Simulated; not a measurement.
# C4H4O2Zr: one molecule under many settings

Aim: run C4H4O2Zr under a spread of inputs, and see what each costs and gives.

The runs use an electronic-structure code, Gaussian basis; the settings change from run to run.

**1. The molecule**

The structure was relaxed beforehand with PBE0-D4 in a triple-zeta def2 set. Zr takes a core potential in def2 sets; no spin-orbit term is included.

SMILES `C#[C][Zr]([OH])([OH])[C]#C`, 11 atoms, charge 0, spin multiplicity 1.

Atoms are counted from 1 here; the program's logs count them from 0.

Bond lengths: C1–C2 1.216 Å, C1–H8 1.067 Å, C2–Zr3 2.200 Å, Zr3–O4 1.901 Å, Zr3–O5 1.901 Å, Zr3–C6 2.200 Å, O4–H9 0.953 Å, O5–H10 0.953 Å, C6–C7 1.216 Å, C7–H11 1.067 Å. Angles: C2–C1–H8 179.8°, C1–C2–Zr3 178.4°, C2–Zr3–O4 108.4°, C2–Zr3–O5 108.4°, C2–Zr3–C6 110.5°, O4–Zr3–O5 112.8°, O4–Zr3–C6 108.4°, O5–Zr3–C6 108.4°, Zr3–O4–H9 166.8°, Zr3–O5–H10 166.8°, Zr3–C6–C7 178.4°, C6–C7–H11 179.8°.

**2. RPBE/def2-TZVPP**

Set apart from the defaults: a grid of angular degree 11, D3(BJ) with three-body dispersion.

File in.yaml:

```yaml
crystal:
  periodic: [false, false, false]
  atoms:
    - {symbol: C, position_ang: [0.538183, -0.930422, -2.937660]}
    - {symbol: C, position_ang: [0.409583, -0.741314, -1.743765]}
    - {symbol: Zr, position_ang: [0.152009, -0.344571, 0.404400]}
    - {symbol: O, position_ang: [-0.986537, -1.683419, 1.129060]}
    - {symbol: O, position_ang: [1.869273, -0.317622, 1.219391]}
    - {symbol: C, position_ang: [-0.795321, 1.615754, 0.717502]}
    - {symbol: C, position_ang: [-1.320239, 2.703261, 0.857047]}
    - {symbol: H, position_ang: [0.649272, -1.092699, -3.986446]}
    - {symbol: H, position_ang: [-1.384086, -2.397827, 1.618958]}
    - {symbol: H, position_ang: [2.648954, -0.469501, 1.746129]}
    - {symbol: H, position_ang: [-1.781081, 3.658380, 0.975365]}
basis:
  gaussian: {orbitals: def2-TZVPP, final_grid: {core_spheres: 5, valence_spheres: 4, degree: 11}}
hamiltonian: {xc: {name: RPBE}, dispersion: d3bjatm}
output: {forces: true}
```

Command:

```console
$ dft run in.yaml --threads 2 --pin off --events-out ev --progress --plain --max-ram 22528MiB --backend cuda --devices 0, --max-vram 18GiB
```

Log, shortened:

```text
Functional definition: RPBE
  name "RPBE"
  cite "Hammer, Hansen & Nørskov, Phys. Rev. B 59, 7413 (1999) doi:10.1103/PhysRevB.59.7413"
  cite "Perdew, Burke & Ernzerhof, Phys. Rev. Lett. 77, 3865 (1996) doi:10.1103/PhysRevLett.77.3865"
[...]
1570 factors; their error is unknown
[...]
mean field -9593.24497752 eV, -352.5452503887 hartree, gradient 5.0e-5 eV, S^2 0.000000; 0 other end points of the search recorded, 0 dependent functions left out
[...]
reference -9593.24504279 eV, -352.5452527873 hartree; 28, 28 occupied and 270, 270 virtual orbitals, 1570 factors
Total energy: -9594.86247000 eV, -352.6046921411 hartree
Atom 0 at     0.538183    -0.930422    -2.937660 Å, force     0.143751    -0.216709    -1.259714 eV/Å
Atom 1 at     0.409583    -0.741314    -1.743765 Å, force    -0.119378     0.146688     1.553916 eV/Å
Atom 2 at     0.152009    -0.344571     0.404400 Å, force    -0.188540     0.427242    -0.501583 eV/Å
Atom 3 at    -0.986537    -1.683419     1.129060 Å, force    -0.186915    -0.038904    -0.053700 eV/Å
Atom 4 at     1.869273    -0.317622     1.219391 Å, force     0.150340     0.121797    -0.043591 eV/Å
Atom 5 at    -0.795321     1.615754     0.717502 Å, force     0.676586    -1.409757    -0.071503 eV/Å
Atom 6 at    -1.320239     2.703261     0.857047 Å, force    -0.554812     1.148558     0.166167 eV/Å
Atom 7 at     0.649272    -1.092699    -3.986446 Å, force     0.003037     0.010430    -0.254771 eV/Å
Atom 8 at    -1.384086    -2.397827     1.618958 Å, force    -0.173752    -0.336700     0.236979 eV/Å
Atom 9 at     2.648954    -0.469501     1.746129 Å, force     0.358402    -0.081786     0.254206 eV/Å
Atom 10 at    -1.781081     3.658380     0.975365 Å, force    -0.108720     0.229142    -0.026406 eV/Å
Dipole moment:     0.139712    -0.316720     0.371710 e Å
```

It took 2 s on 1 × H100 (card shared with other runs) with 2 threads of AMD EPYC 7R13, shared host; peak host memory 0.85 GiB.

Largest force 1.565 eV/Å, dipole 2.44 D.

**3. CAM-B3LYP/def2-mTZVP**

Set apart from the defaults: atoms shaken by 0.15 Å, a grid of angular degree 11, D3(BJ) with three-body dispersion.

File in.yaml:

```yaml
crystal:
  periodic: [false, false, false]
  atoms:
    - {symbol: C, position_ang: [0.665536, -1.164291, -2.857623]}
    - {symbol: C, position_ang: [0.266825, -0.671364, -1.478520]}
    - {symbol: Zr, position_ang: [0.029501, -0.183387, 0.206442]}
    - {symbol: O, position_ang: [-0.730668, -1.654207, 1.449685]}
    - {symbol: O, position_ang: [1.848997, -0.223226, 1.095405]}
    - {symbol: C, position_ang: [-0.719996, 1.445162, 0.702071]}
    - {symbol: C, position_ang: [-1.218705, 2.588555, 1.039099]}
    - {symbol: H, position_ang: [0.610744, -1.016026, -4.354902]}
    - {symbol: H, position_ang: [-1.289578, -2.598851, 1.423166]}
    - {symbol: H, position_ang: [2.650415, -0.549500, 1.839905]}
    - {symbol: H, position_ang: [-1.828638, 3.536509, 0.956676]}
basis:
  gaussian: {orbitals: def2-mTZVP, final_grid: {core_spheres: 5, valence_spheres: 4, degree: 11}}
hamiltonian: {xc: {name: CAM-B3LYP}, dispersion: d3bjatm}
output: {forces: true}
```

Command:

```console
$ dft run in.yaml --threads 2 --pin off --events-out ev --progress --plain --max-ram 22528MiB --backend cpu
```

Log, shortened:

```text
Functional definition: CAM-B3LYP
  name "CAM-B3LYP"
  cite "Yanai, Tew & Handy, Chem. Phys. Lett. 393, 51 (2004) doi:10.1016/j.cplett.2004.06.011"
  cite "Iikura, Tsuneda, Yanai & Hirao, J. Chem. Phys. 115, 3540 (2001) doi:10.1063/1.1383587"
  cite "Becke, Phys. Rev. A 38, 3098 (1988) doi:10.1103/PhysRevA.38.3098"
  cite "Lee, Yang & Parr, Phys. Rev. B 37, 785 (1988) doi:10.1103/PhysRevB.37.785"
  cite "Vosko, Wilk & Nusair, Can. J. Phys. 58, 1200 (1980) doi:10.1139/p80-159"
[...]
  # Exact exchange under (alpha + beta erf(omega r))/r, Becke's under what is left of 1/r.
[...]
1655 factors; integrals over basis functions are off by at most 1.2e-3 eV
466 factors; integrals over basis functions are off by at most 1.5e-5 eV
[...]
mean field -9575.39977824 eV, -351.8894514111 hartree, gradient 3.3e-5 eV, S^2 0.000000; 0 other end points of the search recorded, 0 dependent functions left out
[...]
Atom 1 at     0.266825    -0.671364    -1.478520 Å, force     4.663293    -7.281529   -24.367995 eV/Å
Atom 2 at     0.029501    -0.183387     0.206442 Å, force     3.817679    -7.016010    14.237635 eV/Å
Atom 3 at    -0.730668    -1.654207     1.449685 Å, force    -2.233104    -2.853546    -1.144966 eV/Å
Atom 4 at     1.848997    -0.223226     1.095405 Å, force     2.637568    -1.007113     2.325051 eV/Å
Atom 5 at    -0.719996     1.445162     0.702071 Å, force    -6.211797    13.990827     3.762566 eV/Å
Atom 6 at    -1.218705     2.588555     1.039099 Å, force     0.888549    -3.920135    -2.573796 eV/Å
Atom 7 at     0.610744    -1.016026    -4.354902 Å, force     0.260109    -0.661771     5.219745 eV/Å
Atom 8 at    -1.289578    -2.598851     1.423166 Å, force     2.393874     4.113475    -0.138260 eV/Å
Atom 9 at     2.650415    -0.549500     1.839905 Å, force    -4.076796     1.491554    -3.613821 eV/Å
Atom 10 at    -1.828638     3.536509     0.956676 Å, force     1.276107    -1.494442     0.640111 eV/Å
Dipole moment:    -0.243886     0.170352    -0.810454 e Å
```

Wall time 7 s (2 threads of AMD EPYC 7R13, shared host).

Largest force 25.857 eV/Å, dipole 4.15 D.

**4. rPW86-PBE/def2-TZVP**

Options: D4 dispersion.

File in.yaml:

```yaml
crystal:
  periodic: [false, false, false]
  atoms:
    - {symbol: C, position_ang: [0.538183, -0.930422, -2.937660]}
    - {symbol: C, position_ang: [0.409583, -0.741314, -1.743765]}
    - {symbol: Zr, position_ang: [0.152009, -0.344571, 0.404400]}
    - {symbol: O, position_ang: [-0.986537, -1.683419, 1.129060]}
    - {symbol: O, position_ang: [1.869273, -0.317622, 1.219391]}
    - {symbol: C, position_ang: [-0.795321, 1.615754, 0.717502]}
    - {symbol: C, position_ang: [-1.320239, 2.703261, 0.857047]}
    - {symbol: H, position_ang: [0.649272, -1.092699, -3.986446]}
    - {symbol: H, position_ang: [-1.384086, -2.397827, 1.618958]}
    - {symbol: H, position_ang: [2.648954, -0.469501, 1.746129]}
    - {symbol: H, position_ang: [-1.781081, 3.658380, 0.975365]}
basis:
  gaussian: {orbitals: def2-TZVP}
hamiltonian: {xc: {name: rPW86-PBE}, dispersion: d4}
output: {forces: true}
```

Launched as before.

Log, shortened:

```text
Functional definition: rPW86-PBE
  name "rPW86-PBE"
  cite "Murray, Lee & Langreth, J. Chem. Theory Comput. 5, 2754 (2009) doi:10.1021/ct900365q"
  cite "Perdew, Burke & Ernzerhof, Phys. Rev. Lett. 77, 3865 (1996) doi:10.1103/PhysRevLett.77.3865"
  parent pbe
[...]
1519 factors; their error is unknown
[...]
mean field -9611.65527393 eV, -353.2218163032 hartree, gradient 1.7e-5 eV, S^2 0.000000; 0 other end points of the search recorded, 0 dependent functions left out
[...]
reference -9611.65544392 eV, -353.2218225501 hartree; 28, 28 occupied and 222, 222 virtual orbitals, 1519 factors
Total energy: -9611.94627291 eV, -353.2325103182 hartree
Atom 0 at     0.538183    -0.930422    -2.937660 Å, force     0.092231    -0.137524    -0.832029 eV/Å
Atom 1 at     0.409583    -0.741314    -1.743765 Å, force    -0.077161     0.114386     0.711366 eV/Å
Atom 2 at     0.152009    -0.344571     0.404400 Å, force    -0.185628     0.420717    -0.493893 eV/Å
Atom 3 at    -0.986537    -1.683419     1.129060 Å, force    -0.294812    -0.197896     0.045232 eV/Å
Atom 4 at     1.869273    -0.317622     1.219391 Å, force     0.336280     0.103889     0.065127 eV/Å
Atom 5 at    -0.795321     1.615754     0.717502 Å, force     0.312649    -0.648176    -0.084900 eV/Å
Atom 6 at    -1.320239     2.703261     0.857047 Å, force    -0.366100     0.758341     0.103539 eV/Å
Atom 7 at     0.649272    -1.092699    -3.986446 Å, force     0.008230    -0.011220    -0.090532 eV/Å
Atom 8 at    -1.384086    -2.397827     1.618958 Å, force    -0.227014    -0.402033     0.273975 eV/Å
Atom 9 at     2.648954    -0.469501     1.746129 Å, force     0.440907    -0.082775     0.295002 eV/Å
Atom 10 at    -1.781081     3.658380     0.975365 Å, force    -0.039583     0.082292     0.007115 eV/Å
Dipole moment:     0.139338    -0.315872     0.370714 e Å
```

Wall time 11 s (2 threads of AMD EPYC 7R13, shared host).

Largest force 0.848 eV/Å, dipole 2.43 D.

**5. wPBEh/x2c-TZVPPall**

Options: the search for lower states set to light.

Edit in.yaml of step 4 so:

```diff
@@ -15,4 +15,4 @@
 basis:
-  gaussian: {orbitals: def2-TZVP}
-hamiltonian: {xc: {name: rPW86-PBE}, dispersion: d4}
-output: {forces: true}
+  gaussian: {orbitals: x2c-TZVPPall}
+hamiltonian: {xc: {name: wPBEh}}
+scf: {lower_state_search: light}
```

Command:

```console
$ dft run in.yaml --threads 2 --pin off --events-out ev --progress --plain --max-ram 22528MiB --backend cuda --devices 0, --max-vram 18GiB
```

Log, shortened:

```text
Functional definition: wPBEh
  name "wPBEh"
  cite "Heyd, Scuseria & Ernzerhof, J. Chem. Phys. 118, 8207 (2003) doi:10.1063/1.1564060"
  cite "Krukau, Vydrov, Izmaylov & Scuseria, J. Chem. Phys. 125, 224106 (2006) doi:10.1063/1.2404663"
  cite "Heyd & Scuseria, J. Chem. Phys. 120, 7274 (2004) doi:10.1063/1.1668634"
  cite "Ernzerhof & Perdew, J. Chem. Phys. 109, 3313 (1998) doi:10.1063/1.476928"
  cite "Perdew, Burke & Ernzerhof, Phys. Rev. Lett. 77, 3865 (1996) doi:10.1103/PhysRevLett.77.3865"
  parent pbe
[...]
1881 factors; their error is unknown
137 factors; integrals over basis functions are off by at most 5.6e-7 eV
[...]
mean field -106215.70939477 eV, -3903.3553246642 hartree, gradient 8.1e-5 eV, S^2 0.000000; 0 other end points of the search recorded, 0 dependent functions left out
reference -106215.70946742 eV, -3903.3553273340 hartree; 42, 42 occupied and 279, 279 virtual orbitals, 1881 factors
Total energy: -106215.70946742 eV, -3903.3553273340 hartree
Relativity: scalar
```

It took 4.5 s on 1 × H100 (card shared with other runs) with 2 threads of AMD EPYC 7R13, shared host; peak host memory 0.9 GiB.

[end of part 1 of 2]
